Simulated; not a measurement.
**FeNi (P4/mmm): Heisenberg exchange couplings from a Python script**

Wanted for FeNi (P4/mmm): the Heisenberg exchange couplings.

All numbers are computed with the Python package of the program. Level of theory: DFT PBEsol, plane waves, PAW.

**What is known from experiment.**

Tetrataenite is a ferromagnetic metal in which iron and nickel layers alternate along the tetragonal c axis (L1₀ order, P4/mmm), so each iron nucleus sits in a non-cubic environment and feels both a magnetic field and an electric field gradient. Conversion X-ray Mössbauer spectroscopy at room temperature, on a slab of the meteorite NWA 6259 with a composition near Fe₅₅Ni₄₅, gives the L1₀ component an average ⁵⁷Fe hyperfine field of 28.89 T in magnitude and a quadrupole splitting of 0.426 mm/s [1]. This splitting is about twice the roughly 0.2 mm/s usually quoted for tetrataenite; a different definition of the splitting could account for the factor, so the convention must be checked before comparison. The fitted isomer shift, 0.178 mm/s [1], has no stated reference material, is unusually large for a metallic Fe–Ni alloy and is a doubtful test of calculated electron densities. Thermal spin disorder lowers the field below its zero-kelvin value, and any excess iron within the ordered phase must occupy nickel sites, unlike in the ideal equiatomic crystal.

Low-field thermomagnetic measurement of the same meteorite puts the loss of ferromagnetism at 830 K on first heating [2]. Chemical order is stable only below roughly 600 K, and the sample disorders during heating [2]; the figure is therefore a kinetic one, not the equilibrium Curie temperature of a perfectly ordered crystal.

Sources

[1] "Accelerating Nature: Induced Atomic Order in Equiatomic FeNi" (2023, doi:10.1002/advs.202302696)
[2] "Discovery and implications of hidden atomic-scale structure in a metallic meteorite" (2021, arXiv:2107.07909)

This is context; the session makes no direct comparison.

## (1) The system

Symmetry: P4/mmm, No. 123, tetragonal system. The conventional cell has a = 2.533 Å, b = 2.533 Å, c = 3.582 Å, α = 90.00°, β = 90.00°, γ = 90.00°. Fe (site symmetry 4/mmm) is surrounded by 8 Ni at 2.53 Å and 4 Fe at 2.53 Å. Ni (site symmetry 4/mmm) has 8 Fe at 2.53 Å and 4 Ni at 2.53 Å in its first shell of neighbours.

The script holds or builds the structure itself.

## (2) Script

The input, run_jij.py:

```python
"""Heisenberg exchange couplings of FeNi."""

import dft as az
import numpy as np

FUNCTIONAL = "PBEsol"
ECUT = 510
MESH = (13, 13, 9)
FILLING = "Fermi-Dirac"
SMEARING_WIDTH = 0.15


def main() -> None:
    structure = (
        az.Lattice.from_parameters(2.533, 2.533, 3.582, alpha=90, beta=90, gamma=90)
        .space_group(123, hermann_mauguin="P4/mmm")
        .atom("Fe", (0.0, 0.0, 0.0))
        .atom("Ni", (0.5, 0.5, 0.5))
        .moments(Fe=3.5, Ni=-1.5)
    )

    job = structure.calculation()
    job = job.functional(FUNCTIONAL)
    job = job.basis(ECUT).kpoints(*MESH)
    job = job.occupations(FILLING, width=SMEARING_WIDTH)
    job = job.spin("collinear")
    job = job.eigenstates(nscf_kmesh=(9, 9, 6)).exchange_couplings(magnetic=["Fe"])
    couplings = job.run(threads=1).exchange_couplings().to_plain()
    for atom in couplings["atoms"]:
        print(atom["site"]["symbol"], atom["role"], "moment", round(atom["moment_mub"], 3), "muB")
    shells = {}
    for pair in couplings["pairs"]:
        key = (pair["site"], pair["partner"], round(float(np.linalg.norm(pair["displacement_ang"])), 2))
        shells.setdefault(key, []).append(1000 * pair["coupling_ev"])
    print("site partner distance (A)  count  mean J (meV)")
    for (i, j, d), values in sorted(shells.items(), key=lambda item: item[0][2])[:10]:
        print(f"{i:4d} {j:7d} {d:12.2f} {len(values):6d} {np.mean(values):13.3f}")
    print("mean-field order:", couplings["mean_field_order"])


if __name__ == "__main__":
    main()
```

## (3) The input behind the calls

The engine receives this input:

```yaml
crystal:
  lattice:
    a: 2.533
    b: 2.533
    c: 3.582
    alpha: 90.0
    beta: 90.0
    gamma: 90.0
  space_group: 123
  setting:
    hermann_mauguin: P4/mmm
  atoms:
    - { symbol: Fe, position: [0.0, 0.0, 0.0] }
    - { symbol: Ni, position: [0.5, 0.5, 0.5] }
basis:
  ecutwfc: 510.0
kpoints:
  mp_grid:
    grid: [13, 13, 9]
hamiltonian:
  xc: pbesol
magnetization:
  spin_polarized: true
  per_species:
    Fe: 3.5
    Ni: -1.5
scf:
  occupations:
    method: fermi_dirac
    width: 0.15
output:
  eigenstates:
    nscf_kmesh:
      grid: [9, 9, 6]
    exchange_couplings:
      magnetic:
        - { species: Fe }
```

## (4) Launch

Started as:

```bash
python run_jij.py
```

What it wrote:

```text
RunWarning: the starting moments were not kept: 1 of 2 ended reversed and 1 kept their direction, counting a site from 0.1 μB. The largest reversed, site 1 (counted from 0, in the order of the report's site_moments_mub), started with -1.5 μB and closes at +6.8e-1 μB in its sphere. The SCF closed on another magnetic [...]
Fe magnetic moment 2.796 muB
Ni relaxed moment 0.45 muB
site partner distance (A)  count  mean J (meV)
   0       0         2.53      4        12.925
   0       0         3.58      6        10.562
   0       0         4.39      8         4.463
   0       0         5.07     12        -2.255
   0       0         5.66      8        -0.474
   0       0         6.20      8         0.622
   0       0         6.70     16        -0.015
   0       0         7.16      6         0.631
   0       0         7.60     12         0.869
   0       0         8.01     24        -0.058
mean-field order: {'temperature_k': 1058.7246139793458, 'q_frac': [0.0, 0.0, 0.0]}
```

(Warnings from the package without file and line, shortened.)

Wall time 29 s (1 thread of AMD EPYC 9R45 (Zen 5), shared host); peak memory 0.93 GiB.

## (5) Size and end state of the run

The report of the run holds:

| item | value |
| --- | --- |
| SCF cycles in all | 12 |
| k-points solved | 140 |
| plane waves | 609 |
| bands | 24 |
| valence electrons | 34 |
| free energy (eV) | -10253.93353 |
| Fermi level (eV) | 17.653 |

## (6) Summary of results

```
              quantity                                value
           free energy  -10253.9335 eV (-5126.9668 eV/atom)
       gap on the mesh                                 none
moment, net / absolute              3.25 / 3.51 μB per cell
```

**Reading.** Filled and empty levels meet on the mesh: no gap at this level. Reading the output:
- The SCF didn't keep the moments it started from (some shrank, vanished or turned); what is printed is the state reached.
- A Fermi-Dirac width this large means warm electrons, whose thermal share enters the free energy.
- The couplings are those of E = -sum over i != j of J_ij e_i.e_j for unit vectors, so J > 0 favours parallel moments. Couplings oscillate with the k-mesh and hold for small turns from this magnetic state; mean-field temperatures overestimate ordering, and where the couplings favour a wavevector other than zero the state started from isn't the stable order. The starting moments were not kept in at least one run, so it stands on a weaker or other magnetic state than the one typed.
